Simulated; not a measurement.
**InH4+ (singlet): trial inputs and their diagnosis**

4 inputs are run for InH4+ (singlet) as typed; the log has to tell whether the result can be used and what must change.

Method: the settings change from run to run; program: unnamed code, Gaussian basis.

6 further runs of the same task are left out: 2 that didn't finish, 4 set aside as unsound or not needed. Runs told in other sessions of the task aren't counted.

### 1 The geometry

The geometry is a PBE0/def2-TZVP stationary point (not a proven minimum) of the parent state, kept for this charge and spin. No spin-orbit coupling is included. Elements past krypton take def2 core potentials.

5 atoms, charge 1, spin multiplicity 1.

Atoms are counted from 1 here; the program's logs count them from 0.

Bond lengths: In1–H2 1.798 Å, In1–H3 1.798 Å, In1–H4 1.798 Å, In1–H5 1.798 Å. Angles: H2–In1–H3 67.7°, H2–In1–H4 133.6°, H2–In1–H5 133.6°, H3–In1–H4 133.6°, H3–In1–H5 133.6°, H4–In1–H5 67.7°.

### 2 Input 1

in.yaml reads:

```yaml
crystal:
  periodic: [false, false, false]
  atoms:
    - {symbol: In, position_ang: [0.000000, 0.000000, 0.000000]}
    - {symbol: H, position_ang: [0.701384, 0.715322, 1.492890]}
    - {symbol: H, position_ang: [-0.709117, -0.705291, 1.494010]}
    - {symbol: H, position_ang: [-0.706435, 0.700227, -1.497657]}
    - {symbol: H, position_ang: [0.714168, -0.710258, -1.489243]}
basis:
  gaussian: {orbitals: def2-mTZVP}
total_charge: 1
correlation: {method: fic_mrcisd_q, electrons: all, active_space: {window: {electrons: 2, orbitals: 2}}}
scf: {lower_state_search: off}
magnetization: {spin_polarized: true, initial_magnetization: 0}
```

The run is started by

```sh
$ dft run in.yaml --threads 1 --pin off --events-out ev --progress --plain --max-ram 2393MiB
```

Standard output:

```text
Error: invalid value for `correlation.active_space`: it starts from restricted Hartree–Fock orbitals; set hamiltonian.xc: hf without magnetization.spin_polarized
```

Run time: 0.03 s. Hardware: 1 thread of Arm Neoverse V1, shared host.

**Diagnosis.** The run was refused. An active space is asked on unrestricted orbitals. Cure: drop spin_polarized: true.

### 3 Input 2

in.yaml reads:

```yaml
crystal:
  periodic: [false, false, false]
  atoms:
    - {symbol: In, position_ang: [0.000000, 0.000000, 0.000000]}
    - {symbol: H, position_ang: [0.701384, 0.715322, 1.492890]}
    - {symbol: H, position_ang: [-0.709117, -0.705291, 1.494010]}
    - {symbol: H, position_ang: [-0.706435, 0.700227, -1.497657]}
    - {symbol: H, position_ang: [0.714168, -0.710258, -1.489243]}
basis:
  gaussian: {orbitals: def2-TZVP}
total_charge: 1
hamiltonian: {xc: r2scan}
correlation: {active_space: {window: {electrons: 2, orbitals: 2}}}
accuracy: high
```

Same command.

Standard output:

```text
Error: invalid value for `correlation.active_space`: it starts from restricted Hartree–Fock orbitals; set hamiltonian.xc: hf without magnetization.spin_polarized
```

Wall time 0.03 s (1 thread of Arm Neoverse V1, shared host).

Diagnosis: The run was refused. An active space is asked on a functional's orbitals. To mend it, start from Hartree-Fock.

### 4 Input 3

in.yaml reads:

```yaml
crystal:
  periodic: [false, false, false]
  atoms:
    - {symbol: In, position_ang: [0.000000, 0.000000, 0.000000]}
    - {symbol: H, position_ang: [0.701384, 0.715322, 1.492890]}
    - {symbol: H, position_ang: [-0.709117, -0.705291, 1.494010]}
    - {symbol: H, position_ang: [-0.706435, 0.700227, -1.497657]}
    - {symbol: H, position_ang: [0.714168, -0.710258, -1.489243]}
basis:
  gaussian: {orbitals: def2-SVP}
total_charge: 1
magnetization: {spin_polarized: false}
correlation: {method: mp2, frozen_orbitals: {In: 0}}
output: {forces: true}
```

The command is unchanged.

Standard output:

```text
Functional definition: HF
  name "HF"
  cite "Fock, Z. Phys. 61, 126 (1930) doi:10.1007/BF01340294"
  parent pbe
  exchange = exact_x
  correlation = 0
Error: "frozen_orbitals" has no count for H
```

Wall time 0.06 s (1 thread of Arm Neoverse V1, shared host).

Diagnosis: The run was refused. The frozen-orbital counts are incomplete or too large. Fix: leave frozen_orbitals out, or give each element a count that its core has.

### 5 Input 4

in.yaml reads:

```yaml
crystal:
  periodic: [false, false, false]
  atoms:
    - {symbol: In, position_ang: [0.000000, 0.000000, 0.000000]}
    - {symbol: H, position_ang: [0.701384, 0.715322, 1.492890]}
    - {symbol: H, position_ang: [-0.709117, -0.705291, 1.494010]}
    - {symbol: H, position_ang: [-0.706435, 0.700227, -1.497657]}
    - {symbol: H, position_ang: [0.714168, -0.710258, -1.489243]}
basis:
  gaussian: {orbitals: def2-SVPD, point_charges: [{charge: 1.00, position_ang: [4.919, -0.791, 0.334]}]}
total_charge: 1
correlation: {active_space: {window: {electrons: 2, orbitals: 2}, states: [{multiplicity: 1, irrep: T2g, weights: [1]}]}}
```

Same command.

Standard output:

```text
Functional definition: HF
  name "HF"
  cite "Fock, Z. Phys. 61, 126 (1930) doi:10.1007/BF01340294"
  parent pbe
  exchange = exact_x
  correlation = 0
1294 factors; integrals over basis functions are off by at most 2.2e-7 eV
mean field evaluation 1: about -5192.3670 eV, gradient 9.5e0 eV
mean field evaluation 2: about -5192.3702 eV, gradient 9.5e0 eV
mean field evaluation 4: about -5192.9920 eV, gradient 1.2e0 eV
mean field evaluation 8: about -5193.0170 eV, gradient 1.8e-1 eV
mean field evaluation 16: about -5192.8562 eV, gradient 2.5e-4 eV
mean field -5193.01775228 eV, -190.8398824425 hartree, gradient 2.6e-6 eV, S^2 0.000000; 2 other end points of the search recorded, 0 dependent functions left out
reference -5193.01775228 eV, -190.8398824425 hartree; 12, 12 occupied and 52, 52 virtual orbitals, 1294 factors
Error: the irrep T2g is not accepted for these orbitals, which take A, or 1 to 1
```

It took 1.4 s on 1 thread of Arm Neoverse V1, shared host.

**Diagnosis.** The run stopped with an error. The symmetry label isn't among those of the (sub)group in which the program labels its orbitals. Cure: name an irrep that the log lists.

### 6 How the runs ended

| input | level | ended | cause | time |
| --- | --- | --- | --- | --- |
| 1 | MRCISD+Q(2,2)/def2-mTZVP | refused | an active space is asked on unrestricted orbitals | 0.03 s |
| 2 | CASSCF(2,2)/def2-TZVP | refused | an active space is asked on a functional's orbitals | 0.03 s |
| 3 | MP2 on RHF/def2-SVP | refused | the frozen-orbital counts are incomplete or too large | 0.06 s |
| 4 | CASSCF(2,2)/def2-SVPD | stopped by an error | the symmetry label isn't among those of the (sub)group in which the program labels its orbitals | 1.4 s |

3 refused, 1 stopped by an error.
